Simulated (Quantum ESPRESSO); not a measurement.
The system is NaSe.

```
Se Na
1.0
     0.00000    2.99326    2.99326
     2.99326    0.00000    2.99326
     2.99326    2.99326    0.00000
Se Na
1 1
Direct
  0.50000 0.50000 0.50000
  0.00000 0.00000 0.00000
```

The cell comes from a database or a generator and needn't be the stable form of this composition.

```yaml
Program: Quantum ESPRESSO 7.5
Task: single point
Functional: PBE
Potentials_or_basis: SSSP 1.3 efficiency PBE
Cutoff: 748 eV
Density_cutoff: 5987 eV
k_mesh: 8 × 8 × 8
Occupations: fermi-dirac, width 0.05 eV
Spin: no spin polarisation
```

On this cell: pressure -0.4 GPa; largest force zero by symmetry; band gap on the k mesh none (metal or under the smearing width).

The same run follows on a disturbed copy (atoms moved at random, drawn with an rms of 0.05 Å):

```
Se Na
1.0
     0.00000    2.99326    2.99326
     2.99326    0.00000    2.99326
     2.99326    2.99326    0.00000
Se Na
1 1
Cartesian
  2.9997 3.0008 2.9637
  0.0050 0.0209 -0.0334
```

Task: What does the disturbed cell give?

Result: The energy (extrapolated to zero smearing) moves by +0.1 meV/atom; pressure -0.4 GPa; largest force 0.023 eV/Å; band gap on the k mesh none (metal or under the smearing width).

Forces on the atoms (eV/Å):
```
Se  -0.002  0.022 -0.006
Na   0.002 -0.022  0.006
```

Cost: of two timed runs behind this (PBE single point; inputs of 2 atoms), the shorter took 22 s of wall time and the longer 87 s, on one thread of AMD EPYC 7R13 (Zen 3). Launch command of the longer: `OMP_NUM_THREADS=1 pw.x -in pw.in > pw.out`. The hosts were shared with other jobs, which can slow a run.
